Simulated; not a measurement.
# C3H5BO: single points with varied inputs, part 2 of 2

Gaussian basis; the settings change from run to run. Earlier steps stand in the parts before.

## 7. B97M-V/cc-pVDZ

This run has relativity set to none.

Input file in.yaml:

```yaml
crystal:
  periodic: [false, false, false]
  atoms:
    - {symbol: C, position_ang: [-2.091856, -0.300411, 1.070671]}
    - {symbol: C, position_ang: [-1.247915, 0.212365, 0.373235]}
    - {symbol: B, position_ang: [-0.129947, 0.776750, -0.472695]}
    - {symbol: C, position_ang: [1.237382, 0.044499, -0.542810]}
    - {symbol: O, position_ang: [1.409552, -1.144942, 0.191452]}
    - {symbol: H, position_ang: [-2.855086, -0.730508, 1.678504]}
    - {symbol: H, position_ang: [-0.287684, 1.786496, -1.091903]}
    - {symbol: H, position_ang: [1.448280, -0.143056, -1.610545]}
    - {symbol: H, position_ang: [2.010612, 0.777513, -0.251867]}
    - {symbol: H, position_ang: [0.589661, -1.329904, 0.659056]}
basis:
  gaussian: {orbitals: cc-pVDZ}
hamiltonian: {xc: {name: B97M-V}, pseudopotentials: {relativity: none}}
output: {forces: true}
```

Started as:

```console
dft run in.yaml --threads 2 --pin off --events-out ev --progress --plain --max-ram 4352MiB
```

Output:

```text
Functional definition: B97M-V
  name "B97M-V"
  cite "Mardirossian & Head-Gordon, J. Chem. Phys. 142, 074111 (2015) doi:10.1063/1.4907719"
  cite "Becke, J. Chem. Phys. 107, 8554 (1997) doi:10.1063/1.475007"
  cite "Vydrov & Van Voorhis, J. Chem. Phys. 133, 244103 (2010) doi:10.1063/1.3521275"
  # Of w^i u^j: cxij and so on, Table III.
  parameter cx00 = 1.000
  parameter cx01 = 1.308
  parameter cx02 = 1.901
  parameter cx10 = 0.416
  parameter cx11 = 3.070
  parameter css00 = 1.000
  parameter css02 = -1.855
  parameter css10 = -5.668
  parameter css32 = -20.497
  parameter css42 = -20.364
  parameter cos00 = 1.000
  parameter cos01 = 1.573
  parameter cos03 = -6.298
  parameter cos10 = 2.535
  parameter cos32 = -6.427
  parameter b = 6.0
  parameter c = 0.01
  gx(w, u) = cx00 + cx01*u + cx02*u^2 + (cx10 + cx11*u)*w
  gss(w, u) = css00 + css02*u^2 + css10*w + (css32*w^3 + css42*w^4)*u^2
  gos(w, u) = cos00 + cos01*u + cos03*u^3 + cos10*w + cos32*w^3*u^2
  exchange = spin_sum(e_x_unif_s*gx(b97_w, b97_u_x))
  correlation = spin_sum(e_c_pw_mod_same_spin*gss(b97_w, b97_u_same))
      + integral(e_c_pw_mod_opposite_spin*gos(b97_w_opposite, b97_u_opposite)) + vv10(b, c)
1119 factors; their error is unknown
mean field evaluation 1: about -5906.8402 eV, gradient 5.3e1 eV
mean field evaluation 2: about -5902.5655 eV, gradient 6.9e1 eV
mean field evaluation 4: about -5913.4715 eV, gradient 7.5e0 eV
mean field evaluation 8: about -5913.5668 eV, gradient 1.9e-1 eV
mean field evaluation 16: about -5913.5669 eV, gradient 5.2e-5 eV
mean field -5913.56692554 eV, -217.3195761538 hartree, gradient 5.2e-5 eV, S^2 0.000000; 0 other end points of the search recorded, 0 dependent functions left out
the calculation of the forces begins
reference -5913.56697347 eV, -217.3195779155 hartree; 18, 18 occupied and 77, 77 virtual orbitals, 1119 factors
Total energy: -5913.56697347 eV, -217.3195779155 hartree
Atom 0 at    -2.091856    -0.300411     1.070671 Å, force    -0.821747    -0.524031     0.695675 eV/Å
Atom 1 at    -1.247915     0.212365     0.373235 Å, force     0.882058     0.560044    -0.744741 eV/Å
Atom 2 at    -0.129947     0.776750    -0.472695 Å, force    -0.019816    -0.176798     0.126932 eV/Å
Atom 3 at     1.237382     0.044499    -0.542810 Å, force    -0.247953    -0.060883     0.144327 eV/Å
Atom 4 at     1.409552    -1.144942     0.191452 Å, force     0.265179    -0.165825     0.001681 eV/Å
Atom 5 at    -2.855086    -0.730508     1.678504 Å, force    -0.046805    -0.017153     0.031129 eV/Å
Atom 6 at    -0.287684     1.786496    -1.091903 Å, force    -0.020494     0.182790    -0.115000 eV/Å
Atom 7 at     1.448280    -0.143056    -1.610545 Å, force     0.055311     0.014306    -0.136850 eV/Å
Atom 8 at     2.010612     0.777513    -0.251867 Å, force     0.108400     0.101457    -0.008983 eV/Å
Atom 9 at     0.589661    -1.329904     0.659056 Å, force    -0.154133     0.086093     0.005829 eV/Å
Dipole moment:    -0.327303     0.044056     0.106534 e Å
```

Wall time 6.5 s (2 threads of Arm Neoverse V1, shared host).

Largest force 1.283 eV/Å, dipole 1.67 D.

## 8. BHLYP/def2-TZVPP

Set apart from the defaults: D3(BJ) with three-body dispersion.

Changes to in.yaml since step 7:

```diff
@@ -14,4 +14,4 @@
 basis:
-  gaussian: {orbitals: cc-pVDZ}
-hamiltonian: {xc: {name: B97M-V}, pseudopotentials: {relativity: none}}
+  gaussian: {orbitals: def2-TZVPP}
+hamiltonian: {xc: {name: BHLYP}, dispersion: d3bjatm}
 output: {forces: true}
```

Launched as before.

Output:

```text
Functional definition: BHLYP
  name "BHLYP"
  cite "Becke, J. Chem. Phys. 98, 1372 (1993) doi:10.1063/1.464304"
  cite "Becke, Phys. Rev. A 38, 3098 (1988) doi:10.1103/PhysRevA.38.3098"
  cite "Lee, Yang & Parr, Phys. Rev. B 37, 785 (1988) doi:10.1103/PhysRevB.37.785"
  parameter a = 0.5
  exchange = (1 - a)*b88_x + a*exact_x
  correlation = lyp_c
1344 factors; their error is unknown
mean field evaluation 1: about -5906.9450 eV, gradient 5.2e1 eV
mean field evaluation 2: about -5908.0749 eV, gradient 4.8e1 eV
mean field evaluation 4: about -5912.5379 eV, gradient 3.0e0 eV
mean field evaluation 8: about -5912.5557 eV, gradient 4.2e-2 eV
mean field evaluation 16: about -5912.5833 eV, gradient 1.7e-4 eV
mean field -5912.58334066 eV, -217.2834300763 hartree, gradient 7.4e-5 eV, S^2 0.000000; 0 other end points of the search recorded, 0 dependent functions left out
the calculation of the forces begins
reference -5912.58352337 eV, -217.2834367907 hartree; 18, 18 occupied and 207, 207 virtual orbitals, 1344 factors
Total energy: -5912.81709599 eV, -217.2920204264 hartree
Atom 0 at    -2.091856    -0.300411     1.070671 Å, force     0.627296     0.407937    -0.536806 eV/Å
Atom 1 at    -1.247915     0.212365     0.373235 Å, force    -0.898164    -0.526019     0.729395 eV/Å
Atom 2 at    -0.129947     0.776750    -0.472695 Å, force    -0.026992     0.144349    -0.087762 eV/Å
Atom 3 at     1.237382     0.044499    -0.542810 Å, force     0.380512     0.192990    -0.288291 eV/Å
Atom 4 at     1.409552    -1.144942     0.191452 Å, force    -0.670251     0.101909     0.211124 eV/Å
Atom 5 at    -2.855086    -0.730508     1.678504 Å, force     0.277529     0.152301    -0.218124 eV/Å
Atom 6 at    -0.287684     1.786496    -1.091903 Å, force     0.042861    -0.259312     0.158363 eV/Å
Atom 7 at     1.448280    -0.143056    -1.610545 Å, force    -0.069363     0.013663     0.349191 eV/Å
Atom 8 at     2.010612     0.777513    -0.251867 Å, force    -0.236616    -0.260609    -0.055260 eV/Å
Atom 9 at     0.589661    -1.329904     0.659056 Å, force     0.573189     0.032791    -0.261830 eV/Å
Dipole moment:    -0.374363     0.112917     0.079412 e Å
```

Run time: 6 s. Hardware: 2 threads of Arm Neoverse V1, shared host; peak memory 0.53 GiB.

Largest force 1.271 eV/Å, dipole 1.92 D.

## 9. wPBEh/STO-3G

Options: atoms shaken by 0.15 Å.

Input file in.yaml:

```yaml
crystal:
  periodic: [false, false, false]
  atoms:
    - {symbol: C, position_ang: [-2.109550, 0.057057, 1.111329]}
    - {symbol: C, position_ang: [-1.185126, 0.475795, 0.478734]}
    - {symbol: B, position_ang: [-0.109803, 0.684208, -0.499429]}
    - {symbol: C, position_ang: [1.369060, -0.243301, -0.701994]}
    - {symbol: O, position_ang: [1.472809, -1.398875, 0.202185]}
    - {symbol: H, position_ang: [-3.061103, -0.582882, 1.796548]}
    - {symbol: H, position_ang: [-0.274953, 1.880721, -0.840652]}
    - {symbol: H, position_ang: [1.507370, -0.199334, -1.347779]}
    - {symbol: H, position_ang: [1.926590, 0.474163, -0.314063]}
    - {symbol: H, position_ang: [0.607239, -1.614473, 0.888024]}
basis:
  gaussian: {orbitals: STO-3G}
hamiltonian: {xc: {name: wPBEh}}
```

Same command.

Output:

```text
Functional definition: wPBEh
  name "wPBEh"
  cite "Heyd, Scuseria & Ernzerhof, J. Chem. Phys. 118, 8207 (2003) doi:10.1063/1.1564060"
  cite "Krukau, Vydrov, Izmaylov & Scuseria, J. Chem. Phys. 125, 224106 (2006) doi:10.1063/1.2404663"
  cite "Heyd & Scuseria, J. Chem. Phys. 120, 7274 (2004) doi:10.1063/1.1668634"
  cite "Ernzerhof & Perdew, J. Chem. Phys. 109, 3313 (1998) doi:10.1063/1.476928"
  cite "Perdew, Burke & Ernzerhof, Phys. Rev. Lett. 77, 3865 (1996) doi:10.1103/PhysRevLett.77.3865"
  parent pbe
  parameter a = 0.25
  parameter omega = 0.11/bohr
  exchange = wpbe_x - a*pbe_x_sr(omega) + a*exact_x_sr(omega)
  correlation = pbe_c
415 factors; integrals over basis functions are off by at most 8.4e-5 eV
71 factors; integrals over basis functions are off by at most 1.9e-7 eV
mean field evaluation 1: about -5817.3630 eV, gradient 1.6e1 eV
mean field evaluation 2: about -5816.5476 eV, gradient 2.3e1 eV
mean field evaluation 4: about -5818.2529 eV, gradient 3.2e0 eV
mean field evaluation 8: about -5818.1740 eV, gradient 3.9e-2 eV
mean field -5818.17396873 eV, -213.8139496508 hartree, gradient 1.2e-5 eV, S^2 0.000000; 0 other end points of the search recorded, 0 dependent functions left out
reference -5818.17399163 eV, -213.8139504926 hartree; 18, 18 occupied and 12, 12 virtual orbitals, 415 factors
Total energy: -5818.17399163 eV, -213.8139504926 hartree
```

Wall time 0.76 s (2 threads of Arm Neoverse V1, shared host).

## 10. revPBE/def2-mTZVP

Options: high accuracy.

Input file in.yaml:

```yaml
crystal:
  periodic: [false, false, false]
  atoms:
    - {symbol: C, position_ang: [-2.091856, -0.300411, 1.070671]}
    - {symbol: C, position_ang: [-1.247915, 0.212365, 0.373235]}
    - {symbol: B, position_ang: [-0.129947, 0.776750, -0.472695]}
    - {symbol: C, position_ang: [1.237382, 0.044499, -0.542810]}
    - {symbol: O, position_ang: [1.409552, -1.144942, 0.191452]}
    - {symbol: H, position_ang: [-2.855086, -0.730508, 1.678504]}
    - {symbol: H, position_ang: [-0.287684, 1.786496, -1.091903]}
    - {symbol: H, position_ang: [1.448280, -0.143056, -1.610545]}
    - {symbol: H, position_ang: [2.010612, 0.777513, -0.251867]}
    - {symbol: H, position_ang: [0.589661, -1.329904, 0.659056]}
basis:
  gaussian: {orbitals: def2-mTZVP}
hamiltonian: {xc: {name: revPBE}}
accuracy: high
output: {forces: true}
```

Launched as before.

Output:

```text
Functional definition: revPBE
  name "revPBE"
  cite "Zhang & Yang, Phys. Rev. Lett. 80, 890 (1998) doi:10.1103/PhysRevLett.80.890"
  cite "Perdew, Burke & Ernzerhof, Phys. Rev. Lett. 77, 3865 (1996) doi:10.1103/PhysRevLett.77.3865"
  parameter kappa = 1.245
  parameter beta = 0.06672455060314922
  exchange = pbe_x(kappa = kappa, mu = beta*pi^2/3)
  correlation = pbe_c(beta = beta)
2387 factors; integrals over basis functions are off by at most 3.7e-9 eV
mean field evaluation 1: about -5902.0682 eV, gradient 7.2e1 eV
mean field evaluation 2: about -5850.3212 eV, gradient 1.5e2 eV
mean field evaluation 4: about -5913.2985 eV, gradient 9.9e0 eV
mean field evaluation 8: about -5913.6032 eV, gradient 2.2e-1 eV
mean field evaluation 16: about -5913.5921 eV, gradient 5.3e-5 eV
mean field -5913.59205848 eV, -217.3204997724 hartree, gradient 8.1e-8 eV, S^2 0.000000; 0 other end points of the search recorded, 0 dependent functions left out
the calculation of the forces begins
reference -5913.59206348 eV, -217.3204999562 hartree; 18, 18 occupied and 97, 97 virtual orbitals, 2387 factors
Total energy: -5913.59206348 eV, -217.3204999562 hartree
Atom 0 at    -2.091856    -0.300411     1.070671 Å, force    -0.897589    -0.558871     0.750788 eV/Å
Atom 1 at    -1.247915     0.212365     0.373235 Å, force     0.879653     0.639895    -0.797889 eV/Å
Atom 2 at    -0.129947     0.776750    -0.472695 Å, force    -0.179568     0.139036    -0.020801 eV/Å
Atom 3 at     1.237382     0.044499    -0.542810 Å, force    -0.161643     0.303892    -0.138908 eV/Å
Atom 4 at     1.409552    -1.144942     0.191452 Å, force     0.812236    -0.632598     0.090424 eV/Å
Atom 5 at    -2.855086    -0.730508     1.678504 Å, force    -0.209064    -0.107025     0.159259 eV/Å
Atom 6 at    -0.287684     1.786496    -1.091903 Å, force    -0.027986     0.160274    -0.096719 eV/Å
Atom 7 at     1.448280    -0.143056    -1.610545 Å, force     0.102135    -0.024605    -0.326818 eV/Å
Atom 8 at     2.010612     0.777513    -0.251867 Å, force     0.255258     0.226033     0.042688 eV/Å
Atom 9 at     0.589661    -1.329904     0.659056 Å, force    -0.573432    -0.146029     0.337975 eV/Å
Dipole moment:    -0.337553     0.073372     0.090898 e Å
```

Wall time 7 s (2 threads of Arm Neoverse V1, shared host).

Largest force 1.349 eV/Å, dipole 1.72 D.

## 11. All runs side by side

| level | charge | multiplicity | geometry | functions | energy (eV) | time |
| --- | --- | --- | --- | --- | --- | --- |
| rPW86-PBE/6-31G* | 0 | 1 | relaxed | 85 | -5926.192 | 3.4 s |
| SVWN5/pcseg-2 | 0 | 1 | relaxed | 220 | -5863.722 | 1.6 s |
| wPBEh/def2-TZVP | 0 | 1 | relaxed | 185 | -5909.172 | 2.9 s |
| r2SCAN0/def2-SVPD | 0 | 1 | scaled | 143 | -5902.740 | 4.1 s |
| B3LYP/x2c-TZVPPall | 1 | 2 | scaled | 225 | -5903.849 | 24 s |
| B97M-V/cc-pVDZ | 0 | 1 | relaxed | 95 | -5913.567 | 6.5 s |
| BHLYP/def2-TZVPP | 0 | 1 | relaxed | 225 | -5912.817 | 6 s |
| wPBEh/STO-3G | 0 | 1 | shaken | 30 | -5818.174 | 0.76 s |
| revPBE/def2-mTZVP | 0 | 1 | relaxed | 115 | -5913.592 | 7 s |

## 12. Summary of results

The summary covers parts 1 to 2.

| quantity | value |
| --- | --- |
| runs | 9 |
| quickest | wPBEh/STO-3G, 0.76 s |
| slowest | B3LYP/x2c-TZVPPall, 24 s |
| spread of total energies, same state and geometry | 62.5 eV |
| dipole, same state and geometry | 1.67 to 1.92 D |

**Reading.** Run time spans a factor of 31, from wPBEh/STO-3G to B3LYP/x2c-TZVPPall. The jobs differ in tasks and options as well as level. The totals spread over 62 eV; they can't be compared across methods or bases. At the PBE0-D4/def2-TZVP geometry and in the same state, runs without warnings or point charges leave forces up to 1.74 eV/Å (rPW86-PBE/6-31G*). At that geometry and state the dipole changes by 15 % between the lowest and highest value.
